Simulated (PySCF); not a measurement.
**From one method to the next for Bi2**

What do other methods print for Bi2?

Computed with PySCF 2.14.0. Level: method and basis as typed in the scripts.

6 further runs of the same task are left out: 2 for a known fault of the program, 4 that didn't finish.

## (1) Starting geometry

Bi2: 2 atoms, charge 0, spin multiplicity 1.

Bond lengths: Bi1–Bi2 2.774 Å.

## (2) The run that the others are compared with

Input file input.py:

```python
from pyscf import gto, dft
from pyscf.geomopt.geometric_solver import optimize

mol = gto.M(
    atom='Bi 0 0 0; Bi 0 0 2.774',
    basis='lanl2dz',
    ecp={'Bi': 'lanl2dz'},
    charge=0,
    spin=0,
    symmetry=True,
    verbose=4,
)
mf = dft.RKS(mol, xc='blyp')
mf.kernel()
g = mf.nuc_grad_method()
g.grid_response = True
mol_eq = optimize(g.as_scanner(), maxsteps=30)
print('optimised geometry (angstrom)')
print(mol_eq.tostring('raw'))
print('orbital energies (hartree):', mf.mo_energy[..., max(0, mol.nelec[1]-3):mol.nelec[0]+3].round(4))
```

Command:

```bash
OMP_NUM_THREADS=1 python input.py
```

Log:

```text
[lines on the frontier levels of each cycle are left out]
PySCF version 2.14.0

[INPUT] verbose = 4
[INPUT] num. atoms = 2
[INPUT] num. electrons = 10
[INPUT] charge = 0
[INPUT] spin (= nelec alpha-beta = 2S) = 0
[INPUT] symmetry True subgroup None
[INPUT] Mole.unit = angstrom
[INPUT] Symbol           X                Y                Z      unit          X                Y                Z       unit  Magmom
[INPUT]  1 Bi     0.000000000000   0.000000000000   0.000000000000 AA    0.000000000000   0.000000000000   0.000000000000 Bohr   0.0
[INPUT]  2 Bi     0.000000000000   0.000000000000   2.774000000000 AA    0.000000000000   0.000000000000   5.242100269543 Bohr   0.0

nuclear repulsion = 4.7690808482336
point group symmetry = Dooh
symmetry origin: [0.         0.         2.62105013]
symmetry axis x: [1. 0. 0.]
symmetry axis y: [0. 1. 0.]
symmetry axis z: [0. 0. 1.]
num. orbitals of irrep A1g = 4
num. orbitals of irrep E1gx = 2
num. orbitals of irrep E1gy = 2
num. orbitals of irrep A1u = 4
num. orbitals of irrep E1uy = 2
num. orbitals of irrep E1ux = 2
number of shells = 8
number of NR pGTOs = 24
number of NR cGTOs = 16
basis = lanl2dz
ecp = {'Bi': 'lanl2dz'}

******** <class 'pyscf.dft.rks_symm.SymAdaptedRKS'> ********
method = SymAdaptedRKS
initial guess = minao
damping factor = 0
level_shift factor = 0
DIIS = <class 'pyscf.scf.diis.CDIIS'>
diis_start_cycle = 1
diis_space = 8
diis_damp = 0
SCF conv_tol = 1e-09
SCF conv_tol_grad = None
SCF max_cycles = 50
direct_scf = True
direct_scf_tol = 1e-13
XC library pyscf.dft.libxc version 7.0.0
    S. Lehtola, C. Steigemann, M. J.T. Oliveira, and M. A.L. Marques.,  SoftwareX 7, 1–5 (2018)
XC functionals = blyp
    A. D. Becke.,  Phys. Rev. A 38, 3098 (1988)
    C. Lee, W. Yang, and R. G. Parr.,  Phys. Rev. B 37, 785 (1988)
    B. Miehlich, A. Savin, H. Stoll, and H. Preuss.,  Chem. Phys. Lett. 157, 200 (1989)
radial grids:
    Treutler-Ahlrichs [JCP 102, 346 (1995); DOI:10.1063/1.469408] (M4) radial grids

becke partition: Becke, JCP 88, 2547 (1988); DOI:10.1063/1.454033
pruning grids: <function nwchem_prune>
grids dens level: 3
symmetrized grids: True
atomic radii adjust function: <function treutler_atomic_radii_adjust>
small_rho_cutoff = 0
Freeze 0 electrons in irreps []
    10 free electrons in irreps A1g E1gx E1gy A1u E1uy E1ux
Set gradient conv threshold to 3.16228e-05
Initial guess from minao.
tot grids = 46888
init E= -6.42280209681297
cycle= 1 E= -10.8323125466212  delta_E= -4.41  |g|= 0.268  |ddm|= 3.87
cycle= 2 E= -10.8740252861902  delta_E= -0.0417  |g|= 0.0864  |ddm|= 0.993
cycle= 3 E= -10.8796020367487  delta_E= -0.00558  |g|= 0.00432  |ddm|= 0.259
cycle= 4 E= -10.8796148300304  delta_E= -1.28e-05  |g|= 0.000173  |ddm|= 0.00931
cycle= 5 E= -10.8796148512131  delta_E= -2.12e-08  |g|= 2.66e-07  |ddm|= 0.000418
cycle= 6 E= -10.8796148512132  delta_E= -4.97e-14  |g|= 4.97e-09  |ddm|= 8.43e-07
Extra cycle  E= -10.8796148512131  delta_E= 2.13e-14  |g|= 1.91e-09  |ddm|= 1.96e-08
converged SCF energy = -10.8796148512131
Create scanner for <class 'pyscf.grad.rks.Gradients'>
Create scanner for <class 'pyscf.dft.rks_symm.SymAdaptedRKS'>
input.py

Current date and time:

#|     Arguments passed to driver run_optimizer():      |#
logIni                    <dir>
maxiter                   30
----------------------------------------------------------
Custom engine selected.
Bonds will be generated from interatomic distances less than 1.20 times sum of covalent radii
6 internal coordinates being used (instead of 6 Cartesians)
Internal coordinate system (atoms numbered from 1):
Distance 1-2
Translation-X 1-2
Translation-Y 1-2
Translation-Z 1-2
Rotation-A 1-2
Rotation-B 1-2
Rotation-C 1-2
> ===== Optimization Info: ====
> Job type: Energy minimization
> Maximum number of optimization cycles: 30
> Initial / maximum trust radius (Angstrom): 0.100 / 0.300
> Convergence Criteria:
> Will converge when all 5 criteria are reached:
>  |Delta-E| < 1.00e-06
>  RMS-Grad  < 3.00e-04
>  Max-Grad  < 4.50e-04
>  RMS-Disp  < 1.20e-03
>  Max-Disp  < 1.80e-03
> === End Optimization Info ===

Geometry optimization cycle 1
Cartesian coordinates (Angstrom)
 Atom        New coordinates             dX        dY        dZ
  Bi   0.000000   0.000000   0.000000    0.000000  0.000000  0.000000
  Bi   0.000000   0.000000   2.774000    0.000000  0.000000  0.000000

WARN: Unable to to identify input symmetry using original axes.
Different symmetry axes will be used.

WARN: Mole.unit (angstrom) is changed to Bohr

New geometry
   1 Bi     0.000000000000   0.000000000000  -1.387000000000 AA    0.000000000000   0.000000000000  -2.621050134772 Bohr
   2 Bi     0.000000000000   0.000000000000   1.387000000000 AA    0.000000000000   0.000000000000   2.621050134772 Bohr

******** <class 'pyscf.scf.hf.SymAdaptedRKS_Scanner'> ********
method = SymAdaptedRKS_Scanner
initial guess = minao
damping factor = 0
level_shift factor = 0
DIIS = <class 'pyscf.scf.diis.CDIIS'>
diis_start_cycle = 1
diis_space = 8
diis_damp = 0
SCF conv_tol = 1e-09
SCF conv_tol_grad = None
SCF max_cycles = 50
direct_scf = True
direct_scf_tol = 1e-13
XC library pyscf.dft.libxc version 7.0.0
    S. Lehtola, C. Steigemann, M. J.T. Oliveira, and M. A.L. Marques.,  SoftwareX 7, 1–5 (2018)
XC functionals = blyp
    A. D. Becke.,  Phys. Rev. A 38, 3098 (1988)
    C. Lee, W. Yang, and R. G. Parr.,  Phys. Rev. B 37, 785 (1988)
    B. Miehlich, A. Savin, H. Stoll, and H. Preuss.,  Chem. Phys. Lett. 157, 200 (1989)
radial grids:
    Treutler-Ahlrichs [JCP 102, 346 (1995); DOI:10.1063/1.469408] (M4) radial grids

becke partition: Becke, JCP 88, 2547 (1988); DOI:10.1063/1.454033
pruning grids: <function nwchem_prune>
grids dens level: 3
symmetrized grids: True
atomic radii adjust function: <function treutler_atomic_radii_adjust>
small_rho_cutoff = 0
Freeze 0 electrons in irreps []
    10 free electrons in irreps A1g E1gx E1gy A1u E1uy E1ux
Set gradient conv threshold to 3.16228e-05
tot grids = 46888
init E= -10.8796148512132
cycle= 1 E= -10.8796148512132  delta_E= -3.55e-14  |g|= 7.34e-10  |ddm|= 7.16e-09
Extra cycle  E= -10.8796148512132  delta_E= 1.42e-14  |g|= 2.83e-10  |ddm|= 2.69e-09
converged SCF energy = -10.8796148512132

******** <class 'pyscf.grad.rhf.Gradients_Scanner'> for <class 'pyscf.scf.hf.SymAdaptedRKS_Scanner'> ********
unit = Eh/Bohr
grid_response = True
--------------- SymAdaptedRKS_Scanner gradients ---------------
         x                y                z
0 Bi     0.0000000000     0.0000000000    -0.0233872124
1 Bi     0.0000000000     0.0000000000     0.0233872124
----------------------------------------------
cycle 1: E = -10.8796148512  dE = -10.8796  norm(grad) = 0.0330745
[... 154 lines left out ...]
XC functionals = blyp
    A. D. Becke.,  Phys. Rev. A 38, 3098 (1988)
    C. Lee, W. Yang, and R. G. Parr.,  Phys. Rev. B 37, 785 (1988)
    B. Miehlich, A. Savin, H. Stoll, and H. Preuss.,  Chem. Phys. Lett. 157, 200 (1989)
radial grids:
    Treutler-Ahlrichs [JCP 102, 346 (1995); DOI:10.1063/1.469408] (M4) radial grids

becke partition: Becke, JCP 88, 2547 (1988); DOI:10.1063/1.454033
pruning grids: <function nwchem_prune>
grids dens level: 3
symmetrized grids: True
atomic radii adjust function: <function treutler_atomic_radii_adjust>
small_rho_cutoff = 0
Freeze 0 electrons in irreps []
    10 free electrons in irreps A1g E1gx E1gy A1u E1uy E1ux
Set gradient conv threshold to 3.16228e-05
tot grids = 46888
init E= -10.8843636639201
cycle= 1 E= -10.8822550813401  delta_E= 0.00211  |g|= 0.00237  |ddm|= 0.0095
cycle= 2 E= -10.882258384158  delta_E= -3.3e-06  |g|= 0.000898  |ddm|= 0.00784
cycle= 3 E= -10.8822589440272  delta_E= -5.6e-07  |g|= 2.47e-05  |ddm|= 0.00229
cycle= 4 E= -10.8822589444802  delta_E= -4.53e-10  |g|= 2.31e-07  |ddm|= 7.68e-05
Extra cycle  E= -10.8822589444802  delta_E= -4.26e-14  |g|= 8.14e-08  |ddm|= 9.91e-07
converged SCF energy = -10.8822589444802

******** <class 'pyscf.grad.rhf.Gradients_Scanner'> for <class 'pyscf.scf.hf.SymAdaptedRKS_Scanner'> ********
unit = Eh/Bohr
grid_response = True
--------------- SymAdaptedRKS_Scanner gradients ---------------
         x                y                z
0 Bi     0.0000000000     0.0000000000    -0.0006404631
1 Bi     0.0000000000     0.0000000000     0.0006404631
----------------------------------------------
cycle 4: E = -10.8822589445  dE = -7.00251e-05  norm(grad) = 0.000905752
Step    3 : Displace = 7.459e-03/7.459e-03 (rms/max) Trust = 7.071e-02 (+) Grad = 6.405e-04/6.405e-04 (rms/max) E (change) = -10.8822589445 (-7.003e-05) Quality = 1.157
Hessian Eigenvalues: 5.00000e-02 5.00000e-02 5.00000e-02 ... 5.00000e-02 5.00000e-02 1.29652e-01

Geometry optimization cycle 5
Cartesian coordinates (Angstrom)
 Atom        New coordinates             dX        dY        dZ
  Bi   0.000000   0.000000   0.056074    0.000000  0.000000  1.388307
  Bi   0.000000   0.000000   2.717926    0.000000  0.000000  1.385693
New geometry
   1 Bi     0.000000000000   0.000000000000  -1.330925862685 AA    0.000000000000   0.000000000000  -2.515085372575 Bohr
   2 Bi     0.000000000000   0.000000000000   1.330925862685 AA    0.000000000000   0.000000000000   2.515085372575 Bohr

******** <class 'pyscf.scf.hf.SymAdaptedRKS_Scanner'> ********
method = SymAdaptedRKS_Scanner
initial guess = minao
damping factor = 0
level_shift factor = 0
DIIS = <class 'pyscf.scf.diis.CDIIS'>
diis_start_cycle = 1
diis_space = 8
diis_damp = 0
SCF conv_tol = 1e-09
SCF conv_tol_grad = None
SCF max_cycles = 50
direct_scf = True
direct_scf_tol = 1e-13
XC library pyscf.dft.libxc version 7.0.0
    S. Lehtola, C. Steigemann, M. J.T. Oliveira, and M. A.L. Marques.,  SoftwareX 7, 1–5 (2018)
XC functionals = blyp
    A. D. Becke.,  Phys. Rev. A 38, 3098 (1988)
    C. Lee, W. Yang, and R. G. Parr.,  Phys. Rev. B 37, 785 (1988)
    B. Miehlich, A. Savin, H. Stoll, and H. Preuss.,  Chem. Phys. Lett. 157, 200 (1989)
radial grids:
    Treutler-Ahlrichs [JCP 102, 346 (1995); DOI:10.1063/1.469408] (M4) radial grids

becke partition: Becke, JCP 88, 2547 (1988); DOI:10.1063/1.454033
pruning grids: <function nwchem_prune>
grids dens level: 3
symmetrized grids: True
atomic radii adjust function: <function treutler_atomic_radii_adjust>
small_rho_cutoff = 0
Freeze 0 electrons in irreps []
    10 free electrons in irreps A1g E1gx E1gy A1u E1uy E1ux
Set gradient conv threshold to 3.16228e-05
tot grids = 46888
init E= -10.8826300241588
cycle= 1 E= -10.8822603610363  delta_E= 0.00037  |g|= 0.000414  |ddm|= 0.00168
cycle= 2 E= -10.8822604621831  delta_E= -1.01e-07  |g|= 0.000157  |ddm|= 0.00137
cycle= 3 E= -10.8822604792893  delta_E= -1.71e-08  |g|= 4.42e-06  |ddm|= 0.0004
cycle= 4 E= -10.8822604793039  delta_E= -1.46e-11  |g|= 4.04e-08  |ddm|= 1.38e-05
Extra cycle  E= -10.882260479304  delta_E= -1.78e-14  |g|= 1.43e-08  |ddm|= 1.74e-07
converged SCF energy = -10.882260479304

******** <class 'pyscf.grad.rhf.Gradients_Scanner'> for <class 'pyscf.scf.hf.SymAdaptedRKS_Scanner'> ********
unit = Eh/Bohr
grid_response = True
--------------- SymAdaptedRKS_Scanner gradients ---------------
         x                y                z
0 Bi     0.0000000000     0.0000000000     0.0000200512
1 Bi     0.0000000000     0.0000000000    -0.0000200512
----------------------------------------------
cycle 5: E = -10.8822604793  dE = -1.53482e-06  norm(grad) = 2.83566e-05
Step    4 : Displace = 1.307e-03/1.307e-03 (rms/max) Trust = 1.000e-01 (+) Grad = 2.005e-05/2.005e-05 (rms/max) E (change) = -10.8822604793 (-1.535e-06) Quality = 0.970
Hessian Eigenvalues: 5.00000e-02 5.00000e-02 5.00000e-02 ... 5.00000e-02 5.00000e-02 1.33711e-01

Geometry optimization cycle 6
Cartesian coordinates (Angstrom)
 Atom        New coordinates             dX        dY        dZ
  Bi   0.000000   0.000000   0.056034    0.000000  0.000000  1.386960
  Bi   0.000000   0.000000   2.717966    0.000000  0.000000  1.387040
New geometry
   1 Bi     0.000000000000   0.000000000000  -1.330965540222 AA    0.000000000000   0.000000000000  -2.515160352254 Bohr
   2 Bi     0.000000000000   0.000000000000   1.330965540222 AA    0.000000000000   0.000000000000   2.515160352254 Bohr

******** <class 'pyscf.scf.hf.SymAdaptedRKS_Scanner'> ********
method = SymAdaptedRKS_Scanner
initial guess = minao
damping factor = 0
level_shift factor = 0
DIIS = <class 'pyscf.scf.diis.CDIIS'>
diis_start_cycle = 1
diis_space = 8
diis_damp = 0
SCF conv_tol = 1e-09
SCF conv_tol_grad = None
SCF max_cycles = 50
direct_scf = True
direct_scf_tol = 1e-13
XC library pyscf.dft.libxc version 7.0.0
    S. Lehtola, C. Steigemann, M. J.T. Oliveira, and M. A.L. Marques.,  SoftwareX 7, 1–5 (2018)
XC functionals = blyp
    A. D. Becke.,  Phys. Rev. A 38, 3098 (1988)
    C. Lee, W. Yang, and R. G. Parr.,  Phys. Rev. B 37, 785 (1988)
    B. Miehlich, A. Savin, H. Stoll, and H. Preuss.,  Chem. Phys. Lett. 157, 200 (1989)
radial grids:
    Treutler-Ahlrichs [JCP 102, 346 (1995); DOI:10.1063/1.469408] (M4) radial grids

becke partition: Becke, JCP 88, 2547 (1988); DOI:10.1063/1.454033
pruning grids: <function nwchem_prune>
grids dens level: 3
symmetrized grids: True
atomic radii adjust function: <function treutler_atomic_radii_adjust>
small_rho_cutoff = 0
Freeze 0 electrons in irreps []
    10 free electrons in irreps A1g E1gx E1gy A1u E1uy E1ux
Set gradient conv threshold to 3.16228e-05
tot grids = 46888
init E= -10.882249261644
cycle= 1 E= -10.8822604806921  delta_E= -1.12e-05  |g|= 1.26e-05  |ddm|= 5.11e-05
cycle= 2 E= -10.8822604807853  delta_E= -9.32e-11  |g|= 4.77e-06  |ddm|= 4.16e-05
Extra cycle  E= -10.8822604807987  delta_E= -1.34e-11  |g|= 1.87e-06  |ddm|= 1.67e-05
converged SCF energy = -10.8822604807987

******** <class 'pyscf.grad.rhf.Gradients_Scanner'> for <class 'pyscf.scf.hf.SymAdaptedRKS_Scanner'> ********
unit = Eh/Bohr
grid_response = True
--------------- SymAdaptedRKS_Scanner gradients ---------------
         x                y                z
0 Bi     0.0000000000     0.0000000000     0.0000004586
1 Bi     0.0000000000     0.0000000000    -0.0000004586
----------------------------------------------
cycle 6: E = -10.8822604808  dE = -1.49473e-09  norm(grad) = 6.48507e-07
Step    5 : Displace = 3.968e-05/3.968e-05 (rms/max) Trust = 1.414e-01 (+) Grad = 4.586e-07/4.586e-07 (rms/max) E (change) = -10.8822604808 (-1.495e-09) Quality = 0.994
Hessian Eigenvalues: 5.00000e-02 5.00000e-02 5.00000e-02 ... 5.00000e-02 5.00000e-02 1.33711e-01
Converged! =D

    #| If this code has benefited your research, please support us by citing: |#
    #| Wang, L.-P.; Song, C.C. (2016) "Geometry optimization made simple with |#
    #| translation and rotation coordinates", J. Chem, Phys. 144, 214108.     |#
    #|                                     |#
optimised geometry (angstrom)
Bi          0.00000000        0.00000000       -1.33096554
Bi          0.00000000        0.00000000        1.33096554
orbital energies (hartree): [-0.2144 -0.1886 -0.1886 -0.1232 -0.1232 -0.0398]
```

Run time: 3.9 s. Hardware: 1 thread of Arm Neoverse V1, shared host; peak memory 0.22 GiB.

Base result: at the starting geometry E(SCF) = -10.879615 Eh, 6 cycles, optimised bond 2.662 Å in 6 steps; the optimisation lowers the energy by 0.072 eV.

Along the way:

| step | energy from step 1 (hartree) |
| --- | --- |
| 1 | 0.000000 |
| 2 | -0.000589 |
| 3 | -0.002574 |
| 4 | -0.002644 |
| 5 | -0.002646 |
| 6 | -0.002646 |

The bond:

| bond | before (Å) | after (Å) | change (Å) |
| --- | --- | --- | --- |
| Bi1–Bi2 | 2.774 | 2.662 | -0.112 |

## (3) MP2 (RHF)

Variant 1 changes step after the SCF: optimize → mp2; SCF type: RKS → RHF; functional: blyp → none (Hartree–Fock).

Input file input.py:

```python
from pyscf import gto, scf, mp

mol = gto.M(
    atom='Bi 0 0 0; Bi 0 0 2.774',
    basis='lanl2dz',
    ecp={'Bi': 'lanl2dz'},
    charge=0,
    spin=0,
    symmetry=True,
    verbose=4,
)
mf = scf.RHF(mol)
mf.kernel()
mp.MP2(mf).kernel()
mf.dip_moment()
print('orbital energies (hartree):', mf.mo_energy[..., max(0, mol.nelec[1]-3):mol.nelec[0]+3].round(4))
```

Command:

```bash
OMP_NUM_THREADS=1 python input.py
```

Log:

```text
PySCF version 2.14.0

[INPUT] verbose = 4
[INPUT] num. atoms = 2
[INPUT] num. electrons = 10
[INPUT] charge = 0
[INPUT] spin (= nelec alpha-beta = 2S) = 0
[INPUT] symmetry True subgroup None
[INPUT] Mole.unit = angstrom
[INPUT] Symbol           X                Y                Z      unit          X                Y                Z       unit  Magmom
[INPUT]  1 Bi     0.000000000000   0.000000000000   0.000000000000 AA    0.000000000000   0.000000000000   0.000000000000 Bohr   0.0
[INPUT]  2 Bi     0.000000000000   0.000000000000   2.774000000000 AA    0.000000000000   0.000000000000   5.242100269543 Bohr   0.0

nuclear repulsion = 4.7690808482336
point group symmetry = Dooh
symmetry origin: [0.         0.         2.62105013]
symmetry axis x: [1. 0. 0.]
symmetry axis y: [0. 1. 0.]
symmetry axis z: [0. 0. 1.]
num. orbitals of irrep A1g = 4
num. orbitals of irrep E1gx = 2
num. orbitals of irrep E1gy = 2
num. orbitals of irrep A1u = 4
num. orbitals of irrep E1uy = 2
num. orbitals of irrep E1ux = 2
number of shells = 8
number of NR pGTOs = 24
number of NR cGTOs = 16
basis = lanl2dz
ecp = {'Bi': 'lanl2dz'}

******** <class 'pyscf.scf.hf_symm.SymAdaptedRHF'> ********
method = SymAdaptedRHF
initial guess = minao
damping factor = 0
level_shift factor = 0
DIIS = <class 'pyscf.scf.diis.CDIIS'>
diis_start_cycle = 1
diis_space = 8
diis_damp = 0
SCF conv_tol = 1e-09
SCF conv_tol_grad = None
SCF max_cycles = 50
direct_scf = True
direct_scf_tol = 1e-13
Freeze 0 electrons in irreps []
    10 free electrons in irreps A1g E1gx E1gy A1u E1uy E1ux
Set gradient conv threshold to 3.16228e-05
Initial guess from minao.
init E= -5.61263520024856
HOMO (E1ux) = -0.0489557412751706  LUMO (E1gy) = 0.0303164362942972  gap/eV = 2.15711
cycle= 1 E= -10.5453461483229  delta_E= -4.93  |g|= 0.321  |ddm|= 3.74
HOMO (E1ux) = -0.27253136463339  LUMO (E1gy) = -0.0305619654527846  gap/eV = 6.58432
cycle= 2 E= -10.5558619182474  delta_E= -0.0105  |g|= 0.0209  |ddm|= 0.219
HOMO (E1ux) = -0.266888566533564  LUMO (E1gy) = -0.0244543106471755  gap/eV = 6.59697
cycle= 3 E= -10.556049327755  delta_E= -0.000187  |g|= 0.00284  |ddm|= 0.0391
HOMO (E1ux) = -0.26704926462974  LUMO (E1gy) = -0.0243567375058353  gap/eV = 6.60400
cycle= 4 E= -10.5560566322969  delta_E= -7.3e-06  |g|= 0.000155  |ddm|= 0.00949
HOMO (E1ux) = -0.267053676858242  LUMO (E1gy) = -0.0243703693606947  gap/eV = 6.60375
cycle= 5 E= -10.5560566510147  delta_E= -1.87e-08  |g|= 1.58e-05  |ddm|= 0.000429
HOMO (E1ux) = -0.267054337270926  LUMO (E1gy) = -0.024372252687386  gap/eV = 6.60372
cycle= 6 E= -10.5560566512515  delta_E= -2.37e-10  |g|= 2.07e-06  |ddm|= 5.8e-05
HOMO (E1ux) = -0.267053974153081  LUMO (E1gy) = -0.0243718777871789  gap/eV = 6.60372
Extra cycle  E= -10.5560566512547  delta_E= -3.26e-12  |g|= 5.44e-07  |ddm|= 6.03e-06
converged SCF energy = -10.5560566512547

******** <class 'pyscf.mp.mp2.RMP2'> ********
nocc = 5, nmo = 16
E(RMP2) = -10.6758608600852  E_corr = -0.119804208830488
E(SCS-RMP2) = -10.673596532802  E_corr = -0.11753988154727
E_corr(same-spin) = -0.0302598104415185
E_corr(oppo-spin) = -0.0895443983889695
Dipole moment(X, Y, Z, Debye):  0.00000,  0.00000, -0.00000
orbital energies (hartree): [-0.3115 -0.2671 -0.2671 -0.0244 -0.0244  0.0702]
```

It took 0.82 s on 1 thread of Arm Neoverse V1, shared host.

Outcome: E(SCF) = -10.556057 Eh, 6 cycles, E(MP2) − E(SCF) = -0.11980 Eh, μ = 0.00 D (of the SCF density).

The bond length is a typed value, not an optimised one.

(Part 1 of 4 ends here.)
